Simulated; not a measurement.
# Ti5Al2C3: a two-dimensional strain map, part 2 of 3

Aim: for Ti5Al2C3, strain the cell in the xy plane and along z independently.

DFT PBE, scalar-relativistic, plane waves, PAW.

### 9 p = 0.000, q = 0.030

Input file input.yaml:

```yaml
crystal:
  lattice:
    - [1.5369520965, 0.8873597066, 16.6904459656]
    - [-1.5369520965, 0.8873597066, 16.6904459656]
    - [0.0, -1.7747194132, 16.6904459656]
  atoms:
    - { symbol: Ti, position: [0.5, 0.5, 0.5] }
    - { symbol: Ti, position: [0.7846217765, 0.7846217765, 0.7846217765] }
    - { symbol: Ti, position: [0.6902067761, 0.6902067761, 0.6902067761] }
    - { symbol: Ti, position: [0.3097932239, 0.3097932239, 0.3097932239] }
    - { symbol: Ti, position: [0.2153782235, 0.2153782235, 0.2153782235] }
    - { symbol: Al, position: [0.5961124744, 0.5961124744, 0.5961124744] }
    - { symbol: Al, position: [0.4038875256, 0.4038875256, 0.4038875256] }
    - { symbol: C, position: [0.8599649495, 0.8599649495, 0.8599649495] }
    - { symbol: C, position: [0.1400350505, 0.1400350505, 0.1400350505] }
    - { symbol: C, position: [0.0, 0.0, 0.0] }
basis:
  ecutwfc: 420
kpoints:
  mp_grid: { grid: [12, 12, 12] }
hamiltonian:
  xc: pbe
scf:
  occupations: { method: gaussian, width: 0.15 }
output:
  forces: true
  stress: true
  eigenvalues: true
  write_density: true
  write_potential: true
  elf: true
  volumetric_format: npy
```

Started as:

```sh
$ dft run input.yaml --threads 2 --pin off --max-ram 5120MiB --backend cpu --events-out ev --progress --plain --runs-dir out
```

The program printed:

```text
Warning: RAYON_NUM_THREADS=2 ignored (pool sized by the plan → 2); use --threads N
basis.fft_grid_basis auto: the FFT boxes are laid along the combinations [[1, -1, 0], [0, 1, 0], [0, -1, 1]] of the cell's own vectors, 3.074, 16.785 and 3.074 Å long. The dense box has 24×120×24 points. Along the cell's own vectors, as sized, it would have 120×120×120, 25.00 times as many. Of the 12 symmetry operations that the crystal satisfies within crystal.symmetry.tolerance (time reversal apart; of a slab, those that keep its plane) the dense box along the cell's own vectors carries 12, and the one as laid loses 8 of those. basis.fft_grid_basis: typed keeps the cell's own vectors: state it where this run's energies or levels are differenced outside the engine with another run's, or held beside a run that keeps those vectors. Those combinations have planes normal to reciprocal vector 3, as the cell's own vectors have. Each planar average written beside output.write_density, output.write_potential has a row for each plane of the box: 24. The volumetric files lie along those combinations, not along the cell's own vectors: a cube or XSF file states them, and fields.json those of NumPy files.
Engine: dft, x86_64-unknown-linux-gnu
Pseudopotentials: kind: paw
Pseudopotential: Ti, paw, valence charge 12, recommended cutoff 420 eV (normal), Ti.paw
Pseudopotential: Al, paw, valence charge 3, recommended cutoff 420 eV (normal), Al.paw
Pseudopotential: C, paw, valence charge 4, recommended cutoff 420 eV (normal), C.paw
Functional definition: PBE
  parameter kappa = 0.804
  parameter beta = 0.06672455060314922
  exchange = pbe_x(kappa = kappa, mu = beta*pi^2/3)
  correlation = pbe_c(beta = beta)
Crystal: 10 atoms, lattice volume = 136.578 Å³
Basis set: ecut = 420 eV, 2653 PW (Γ), FFT grids on a1−a2, a2, −a2+a3, exchange–correlation on 48×240×48 points (8 copies of the dense FFT grid, shifted against one another)
Bands: 49, of which v1, the nominal top of the filled ones, is band 39 counted from 1 (38 counted from 0)
Symmetry: 12 space group operations
Space group: R-3m (ITA 166), of the structure as read, at distance tolerance 5.1e-5 Å
k-points: 189 of 1728
Non-local potential: Ti, projectors of the file, l = 0: 3, l = 1: 2, l = 2: 3, l = 3: 1
Non-local potential: Al, projectors of the file, l = 0: 2, l = 1: 2, l = 2: 1
Non-local potential: C, projectors of the file, l = 0: 2, l = 1: 2, l = 2: 1
PAW form: soft (Blöchl's): semilocal exchange-correlation on the pseudo side does not see the compensation charge
PAW one-centre angular grid: Ti, 590 points (default); XC on 64 Gauss nodes
PAW one-centre angular grid: Al, 110 points (default); XC on 64 Gauss nodes
PAW one-centre angular grid: C, 110 points (default); XC on 64 Gauss nodes
Initial density: superposition of atomic densities (neutral atoms: chi_scale 0, normalization atom), corrected by the library's trained network
Initial wavefunctions: pseudopotential atomic-orbital guess
Functional: x = pbe(κ = 0.804, μ = 0.2195149727645171), c = pbe(β = 0.06672455060314922)
SCF iter   1: F=—  HF=-14333.602390 eV  |F-HF|=—  |Δ(HF+E_count)|=         —  Δρ=3.30e-3  dr2=5.83e-2  ethr=1.77e-3  ⟨swp⟩=5.0  Hψ=36523  notcnv=0
preconditioner: auto → Kerker (q_TF=auto, 2.485 Å⁻¹)  [metal: Δε(μ)=0.010 eV  Ē_g=5.565 eV  σ=0.150 eV  W_gap=0.04  n_scr=36 (ndim 8)  ℏωp=19.6 eV  f_vac=0.000  D(μ)=4.11/eV (n_scr^D=12)]
SCF iter   2: F=—  HF=-14333.599537 eV  |F-HF|=—  |Δ(HF+E_count)|=   2.85e-3  Δρ=1.50e-3  dr2=1.75e-2  ethr=7.47e-5  ⟨swp⟩=1.3  Hψ=10828  notcnv=0
SCF iter   3: F=—  HF=-14333.598912 eV  |F-HF|=—  |Δ(HF+E_count)|=   6.25e-4  Δρ=4.25e-4  dr2=1.12e-3  ethr=2.24e-5  ⟨swp⟩=1.1  Hψ=8773  notcnv=0
SCF iter   4: F=—  HF=-14333.598839 eV  |F-HF|=—  |Δ(HF+E_count)|=   7.23e-5  Δρ=1.42e-4  dr2=6.24e-5  ethr=1.44e-6  ⟨swp⟩=2.0  Hψ=10223  notcnv=0
SCF iter   5: F=—  HF=-14333.598769 eV  |F-HF|=—  |Δ(HF+E_count)|=   7.04e-5  Δρ=4.49e-5  dr2=6.23e-6  ethr=7.99e-8  ⟨swp⟩=2.0  Hψ=11696  notcnv=0
SCF iter   6: F=—  HF=-14333.598768 eV  |F-HF|=—  |Δ(HF+E_count)|=   8.67e-7  Δρ=1.38e-5  dr2=5.45e-7  ethr=7.99e-9  ⟨swp⟩=2.0  Hψ=11638  notcnv=0
SCF iter   7: F=-14333.598768 eV  HF=-14333.598768 eV  |F-HF|=5.94e-8  |Δ(HF+E_count)|=   7.13e-8  Δρ=3.95e-6  dr2=7.35e-8  ethr=1.28e-10  ⟨swp⟩=13.8  Hψ=59063  notcnv=0
SCF 1 converged in 7 iterations: F = -14333.598768 eV  dr2 = 7.35e-8
SCF converged after 7 iterations
Free energy (F): -14333.598768 eV
Harris-Foulkes:  -14333.598768 eV  (|F-HF|=5.94e-8)
Internal energy: -14333.553713 eV  (E = F + TS)
E sigma→0 (E₀):  -14333.576241 eV
Entropy (-TS):   -0.045055 eV (-4.505 meV/atom)
Fermi energy:    11.526030 eV
--- Per-component energies (eV) ---
  E_band       = -800.998136
  E_kinetic    = 1670.696043
  E_local      = -7799.568574  (includes V_loc(G=0)·N_el)
  E_nonlocal   = 132.070720
  E_hartree    = 3460.488013
  E_xc         = -714.446618
  E_vxc        = -851.148839  (∫ρ·V_xc dr)
  E_paw        = -6465.200754  (= ΣΔE_a)
  E_vpaw       = -874.038053  (= ΣTr[D̂ρ^β])
  E_aug_tail   = 0.000676  (compensation charges beyond the density's cutoff)
  E_ewald      = -4617.593218
  E_smearing   = -0.045055  (= −TS)
  E_closure    = -0.000000  (closes the sum)
  Σ components = -14333.598768   (vs F -14333.598768, Δ=0.00e0)
--- Forces (eV/Å), atoms counted from 1 ---
  atom   1  Ti     0.00000000    -0.00000000    -0.00000000
  atom   2  Ti     0.00000000     0.00000000     0.40677144
  atom   3  Ti     0.00000000     0.00000000    -0.44104081
  atom   4  Ti     0.00000000    -0.00000000     0.44104081
  atom   5  Ti     0.00000000    -0.00000000    -0.40677144
  atom   6  Al     0.00000000     0.00000000    -0.00358478
  atom   7  Al     0.00000000    -0.00000000     0.00358478
  atom   8  C      0.00000000     0.00000000    -0.01683243
  atom   9  C      0.00000000    -0.00000000     0.01683243
  atom  10  C      0.00000000    -0.00000000    -0.00000000
  max |Σ_I F_I| component: 1.11e-16 eV/Å
--- Stress (GPa, compression-positive) ---
       -2.413340       0.000000       0.000000
        0.000000      -2.413340      -0.000000
        0.000000      -0.000000      -9.788386
  P = ⅓ Tr σ = -4.8717 GPa (-48.717 kbar)
--- Band table (eV; the first three rows and the last of 189) ---
  k-point 0: bands = ["-45.1942", "-45.1432", "-45.1140", "-45.1021", "-45.0867", "-21.6792", "-21.6386", "-21.4593", "-21.3107", "-21.2849", "-21.2659", "-21.2659", "-21.1988", "-21.1988", "-21.1949", "-21.1949", "-21.1886", "-21.1886", "-21.1595", "-21.1595", "-0.2217", "0.3781", "1.0994", "3.8552", "3.9618", "6.2492", "6.6112", "8.4558", "9.0216", "9.0216", "9.2952", "9.3790", "9.3790", "10.1293", "10.1350", "10.1350", "11.8185", "12.0272", "12.2674", "12.2674", "12.4233", "12.4233", "13.1813", "13.1813", "13.2694", "13.2694", "13.3048", "13.3048", "14.0150"]
  k-point 1: bands = ["-45.1906", "-45.1394", "-45.1110", "-45.0997", "-45.0846", "-21.6707", "-21.6320", "-21.4603", "-21.3160", "-21.2918", "-21.2838", "-21.2730", "-21.2184", "-21.2150", "-21.2099", "-21.2068", "-21.2002", "-21.1922", "-21.1794", "-21.1619", "-0.1063", "0.4699", "1.1589", "3.9827", "4.0883", "6.3867", "6.7465", "8.3681", "8.9355", "9.0617", "9.0652", "9.3939", "9.4908", "9.9510", "10.1071", "10.1526", "11.8176", "12.0393", "12.1239", "12.2390", "12.3616", "12.5149", "12.8562", "13.0595", "13.0917", "13.2235", "13.3769", "13.4398", "14.0547"]
  k-point 2: bands = ["-45.1806", "-45.1289", "-45.1028", "-45.0932", "-45.0790", "-21.6476", "-21.6144", "-21.4708", "-21.3428", "-21.3390", "-21.3074", "-21.2921", "-21.2733", "-21.2606", "-21.2527", "-21.2320", "-21.2273", "-21.2148", "-21.2021", "-21.1698", "0.2205", "0.7231", "1.3139", "4.3649", "4.4628", "6.7664", "7.1150", "8.1897", "8.4396", "9.0249", "9.1138", "9.1471", "9.4152", "9.8844", "10.0240", "10.2288", "11.5338", "11.6829", "11.8840", "12.3010", "12.3802", "12.6225", "12.7420", "12.8386", "13.1155", "13.2566", "13.3324", "13.4990", "14.1178"]
  k-point 188: bands = ["-45.1942", "-45.1432", "-45.1140", "-45.1021", "-45.0867", "-21.6792", "-21.6386", "-21.4593", "-21.3107", "-21.2849", "-21.2659", "-21.2659", "-21.1988", "-21.1988", "-21.1949", "-21.1949", "-21.1886", "-21.1886", "-21.1595", "-21.1595", "-0.2213", "0.3766", "1.1016", "3.7685", "4.0672", "6.0712", "6.8534", "8.2248", "9.0216", "9.0216", "9.3790", "9.3790", "9.7714", "9.7774", "10.1349", "10.1349", "11.8981", "11.9697", "12.2675", "12.2675", "12.4231", "12.4231", "13.1828", "13.1828", "13.2637", "13.2637", "13.3096", "13.3096", "14.0122"]
```

It took 57 s on 2 threads of Intel Xeon at 2.70GHz, shared host; peak memory 1.1 GiB.

Axes a, b and c in the maps are those of this run's conventional cell (a, b, c = 3.074, 3.074, 50.071 Å).

Density in a lattice plane of the grid's cell (edges 3.07 and 50.07 Å, at 0.000 of the third edge), which holds Ti and Al and C.

Ten even steps from '0' (0.07 e/Å³) to '9' (10.12 e/Å³):
```
000000
000000
100000
100000
000000
510001
000000
000000
000000
950005
000000
000000
000000
510001
000000
100000
100000
000000
000000
110001
```
Columns run along the first of these edges and rows up along the second, over one cell in 6 and 20 even steps from the bottom left corner. Atoms in the plane (fractional): Ti at (0.00, 0.50), Ti at (0.00, 0.78), Ti at (0.00, 0.69), Ti at (0.00, 0.31), Ti at (0.00, 0.22), Al at (0.00, 0.60), Al at (0.00, 0.40), C at (0.00, 0.86), C at (0.00, 0.14), C at (0.00, 0.00).

ELF in the same plane.

Ten even steps from ' ' (0.00) to '@' (0.78):
```
==++**##**++
==--::::::--
%%@@++..++@@
++::++@@++::
****##%%##**
####..--..##
==::..::..::
--..##**##..
==::..::..::
  ##..::..##
==::..::..::
--..##**##..
==::..::..::
####..--..##
****##%%##**
++::++@@++::
%%@@++..++@@
==--::::::--
==++**##**++
  %%%%::%%%%
```
Columns run along the first of these edges and rows up along the second, over one cell in 6 and 20 even steps from the bottom left corner. Atoms in the plane (fractional): Ti at (0.00, 0.50), Ti at (0.00, 0.78), Ti at (0.00, 0.69), Ti at (0.00, 0.31), Ti at (0.00, 0.22), Al at (0.00, 0.60), Al at (0.00, 0.40), C at (0.00, 0.86), C at (0.00, 0.14), C at (0.00, 0.00).

Both are smooth fields of the valence electrons: close to the nuclei they are not physical.

Maxima of ELF outside the ion cores: 0.88 beside Al, off the lines to its neighbours, 1.2 Å from Al; 0.80 in the shell around C, 0.7 Å from C; 0.79 beside C, off the lines to its neighbours, 0.8 Å from C.

### 10 Variant: hubbard.sites [{species: Ti, l: d, u_eff: 6.0}], hubbard.double_counting fll, occupations.method cold, occupations.width 0.05, lower_state_search off

input.yaml, as its differences from that of step 9:

```diff
@@ -22,11 +22,9 @@
   xc: pbe
+  hubbard: { sites: [{ species: Ti, l: d, u_eff: 6.0 }], double_counting: fll }
 scf:
-  occupations: { method: gaussian, width: 0.15 }
+  occupations: { method: cold, width: 0.05 }
+  lower_state_search: "off"
 output:
   forces: true
+  eigenvalues: true
   stress: true
-  eigenvalues: true
-  write_density: true
-  write_potential: true
-  elf: true
-  volumetric_format: npy
```

Started as:

```sh
$ dft run input.yaml --threads 2 --pin off --max-ram 5120MiB --backend cpu --events-out ev --progress --plain --runs-dir out
```

The program printed, shortened:

```text
Warning: RAYON_NUM_THREADS=2 ignored (pool sized by the plan → 2); use --threads N
[...]
Ti: projections on atomic orbitals take those of the free atom [Ne] 3s2 3p6 3d2 4s2, of charge +0.00 (hamiltonian.pseudopotentials.projection_atoms); the dataset's partial waves leave at most 4.1e-7 of an orbital's norm unspanned inside its sphere
[...]
  atom   5  Ti     0.00000000    -0.00000000     0.33016619
  atom   6  Al     0.00000000     0.00000000     0.03724195
  atom   7  Al     0.00000000    -0.00000000    -0.03724195
  atom   8  C      0.00000000     0.00000000    -0.15738066
[...]
--- Stress (GPa, compression-positive) ---
        3.123229       0.000000       0.000000
        0.000000       3.123229      -0.000000
        0.000000      -0.000000      -2.165015
  P = ⅓ Tr σ = 1.3605 GPa (13.605 kbar)
--- Band table (eV; the first three rows and the last of 189) ---
[...]
Occupation matrices written to <dir>
```

It took 81 s on 2 threads of Intel Xeon at 2.70GHz, shared host; peak memory 2.1 GiB.

```
    run     ending                                              energy change  pressure (GPa)  gap (eV)  force (eV/Å)  cycles  time
 step 9  converged                                                          0            -4.9      0.00          0.44       7  57 s
variant  converged  +2.90 eV/atom (σ→0) (U changed: no physical gain or loss)             1.4      0.00          0.36      14  81 s
```

Changing the Hubbard U, smearing and search for lower states moves the energy by +2.90 eV/atom (σ→0 values), and the pressure goes from -4.9 to 1.4 GPa and the largest force goes from 0.44 to 0.36 eV/Å. The U term adds an energy of its own, so the shift says nothing about which run is better.

### 11 p = 0.030, q = -0.030

input.yaml, as its differences from that of step 9:

```diff
@@ -2,5 +2,5 @@
   lattice:
-    - [1.5369520965, 0.8873597066, 16.6904459656]
-    - [-1.5369520965, 0.8873597066, 16.6904459656]
-    - [0.0, -1.7747194132, 16.6904459656]
+    - [1.5830606594, 0.9139804978, 15.7181869774]
+    - [-1.5830606594, 0.9139804978, 15.7181869774]
+    - [0.0, -1.8279609956, 15.7181869774]
   atoms:
@@ -28,5 +28 @@
   eigenvalues: true
-  write_density: true
-  write_potential: true
-  elf: true
-  volumetric_format: npy
```

Started as:

```sh
$ dft run input.yaml --threads 2 --pin off --max-ram 5120MiB --backend cpu --events-out ev --progress --plain --runs-dir out
```

The program printed, shortened:

```text
[...]
SCF converged after 8 iterations
Free energy (F): -14333.429224 eV
[...]
E sigma→0 (E₀):  -14333.408232 eV
Entropy (-TS):   -0.041983 eV (-4.198 meV/atom)
Fermi energy:    11.424881 eV
[...]
--- Forces (eV/Å), atoms counted from 1 ---
  atom   1  Ti    -0.00000000     0.00000000     0.00000000
  atom   2  Ti     0.00000000    -0.00000000    -0.01115485
  atom   3  Ti     0.00000000    -0.00000000     0.11753565
[...]
  atom   5  Ti     0.00000000     0.00000000     0.01115485
  atom   6  Al     0.00000000    -0.00000000     0.00715498
  atom   7  Al     0.00000000     0.00000000    -0.00715498
  atom   8  C      0.00000000    -0.00000000     0.20687525
[...]
--- Stress (GPa, compression-positive) ---
       -8.929432       0.000000       0.000000
        0.000000      -8.929432      -0.000000
        0.000000      -0.000000       4.800802
  P = ⅓ Tr σ = -4.3527 GPa (-43.527 kbar)
--- Band table (eV; the first three rows and the last of 189) ---
[...]
```

Wall time 43 s (2 threads of Intel Xeon at 2.70GHz, shared host); peak memory 1.1 GiB.

### 12 Changing settings: ecutrho_ratio 9, hubbard.sites [{species: Ti, l: d, u_eff: 4.0}], hubbard.double_counting fll

input.yaml, as its differences from that of step 11:

```diff
@@ -18,2 +18,3 @@
   ecutwfc: 420
+  ecutrho_ratio: 9
 kpoints:
@@ -22,2 +23,3 @@
   xc: pbe
+  hubbard: { sites: [{ species: Ti, l: d, u_eff: 4.0 }], double_counting: fll }
 scf:
@@ -26,3 +28,3 @@
   forces: true
+  eigenvalues: true
   stress: true
-  eigenvalues: true
```

Started as:

```sh
$ dft run input.yaml --threads 2 --pin off --max-ram 5120MiB --backend cpu --events-out ev --progress --plain --runs-dir out
```

The program printed, shortened:

```text
Warning: RAYON_NUM_THREADS=2 ignored (pool sized by the plan → 2); use --threads N
[...]
Ti: projections on atomic orbitals take those of the free atom [Ne] 3s2 3p6 3d2 4s2, of charge +0.00 (hamiltonian.pseudopotentials.projection_atoms); the dataset's partial waves leave at most 4.1e-7 of an orbital's norm unspanned inside its sphere
[...]
  atom   5  Ti     0.00000000     0.00000000     0.49248594
  atom   6  Al     0.00000000    -0.00000000     0.02037688
  atom   7  Al     0.00000000     0.00000000    -0.02037688
  atom   8  C      0.00000000    -0.00000000     0.12786548
[...]
--- Stress (GPa, compression-positive) ---
       -5.533854       0.000000       0.000000
        0.000000      -5.533854      -0.000000
        0.000000      -0.000000       9.470905
  P = ⅓ Tr σ = -0.5323 GPa (-5.323 kbar)
--- Band table (eV; the first three rows and the last of 189) ---
[...]
Occupation matrices written to <dir>
```

Wall time 78 s (2 threads of Intel Xeon at 2.70GHz, shared host); peak memory 2.2 GiB.

```
    run     ending                                        energy change  pressure (GPa)  gap (eV)  force (eV/Å)  cycles  time
step 11  converged                                                    0            -4.4      0.00          0.21       8  43 s
variant  converged  +1.96 eV/atom (U changed: no physical gain or loss)            -0.5      0.00          0.63      12  78 s
```

Changing the numerical grids and Hubbard U moves the energy by +1.96 eV/atom, and the pressure goes from -4.4 to -0.5 GPa and the largest force goes from 0.21 to 0.63 eV/Å. The U term adds an energy of its own, so the shift says nothing about which run is better. Cost: 12 SCF cycles against 8, 78 s against 43 s.

### 13 Point p = 0.030, q = 0.000

input.yaml, as its differences from that of step 11:

```diff
@@ -2,5 +2,5 @@
   lattice:
-    - [1.5830606594, 0.9139804978, 15.7181869774]
-    - [-1.5830606594, 0.9139804978, 15.7181869774]
-    - [0.0, -1.8279609956, 15.7181869774]
+    - [1.5830606594, 0.9139804978, 16.2043164715]
+    - [-1.5830606594, 0.9139804978, 16.2043164715]
+    - [0.0, -1.8279609956, 16.2043164715]
   atoms:
```

Started as:

```sh
$ dft run input.yaml --threads 2 --pin off --max-ram 5120MiB --backend cpu --events-out ev --progress --plain --runs-dir out
```

The program printed, shortened:

```text
[...]
SCF converged after 8 iterations
Free energy (F): -14333.428455 eV
[...]
E sigma→0 (E₀):  -14333.406299 eV
Entropy (-TS):   -0.044311 eV (-4.431 meV/atom)
Fermi energy:    11.057656 eV
[...]
--- Forces (eV/Å), atoms counted from 1 ---
  atom   1  Ti     0.00000000     0.00000000     0.00000000
  atom   2  Ti    -0.00000000    -0.00000000     0.38782853
  atom   3  Ti    -0.00000000    -0.00000000    -0.32409366
[...]
  atom   5  Ti     0.00000000     0.00000000    -0.38782853
  atom   6  Al    -0.00000000    -0.00000000     0.00902873
  atom   7  Al     0.00000000     0.00000000    -0.00902873
  atom   8  C     -0.00000000    -0.00000000     0.17653242
[...]
--- Stress (GPa, compression-positive) ---
      -11.108072       0.000000       0.000000
        0.000000     -11.108072      -0.000000
        0.000000      -0.000000      -4.678459
  P = ⅓ Tr σ = -8.9649 GPa (-89.649 kbar)
--- Band table (eV; the first three rows and the last of 189) ---
[...]
```

Wall time 53 s (2 threads of Intel Xeon at 2.70GHz, shared host); peak memory 1.1 GiB.

### 14 Point p = 0.030, q = 0.030

input.yaml, as its differences from that of step 13:

```diff
@@ -2,5 +2,5 @@
   lattice:
-    - [1.5830606594, 0.9139804978, 16.2043164715]
-    - [-1.5830606594, 0.9139804978, 16.2043164715]
-    - [0.0, -1.8279609956, 16.2043164715]
+    - [1.5830606594, 0.9139804978, 16.6904459656]
+    - [-1.5830606594, 0.9139804978, 16.6904459656]
+    - [0.0, -1.8279609956, 16.6904459656]
   atoms:
```

Started as:

```sh
$ dft run input.yaml --threads 2 --pin off --max-ram 5120MiB --backend cpu --events-out ev --progress --plain --runs-dir out
```

The program printed, shortened:

```text
[...]
SCF converged after 7 iterations
Free energy (F): -14333.192157 eV
[...]
E sigma→0 (E₀):  -14333.168780 eV
Entropy (-TS):   -0.046755 eV (-4.675 meV/atom)
Fermi energy:    10.708510 eV
[...]
--- Forces (eV/Å), atoms counted from 1 ---
  atom   1  Ti     0.00000000     0.00000000     0.00000000
  atom   2  Ti     0.00000000     0.00000000     0.76337420
  atom   3  Ti     0.00000000     0.00000000    -0.73229823
[...]
  atom   5  Ti     0.00000000    -0.00000000    -0.76337420
  atom   6  Al     0.00000000     0.00000000     0.00966286
  atom   7  Al     0.00000000    -0.00000000    -0.00966286
  atom   8  C      0.00000000     0.00000000     0.16286765
[...]
--- Stress (GPa, compression-positive) ---
      -12.711680       0.000000       0.000000
        0.000000     -12.711680       0.000000
        0.000000       0.000000     -13.084462
  P = ⅓ Tr σ = -12.8359 GPa (-128.359 kbar)
--- Band table (eV; the first three rows and the last of 189) ---
[...]
```

Run time: 47 s. Hardware: 2 threads of Intel Xeon at 2.70GHz, shared host; peak memory 1.1 GiB.

(Part 2 of 3 ends here.)
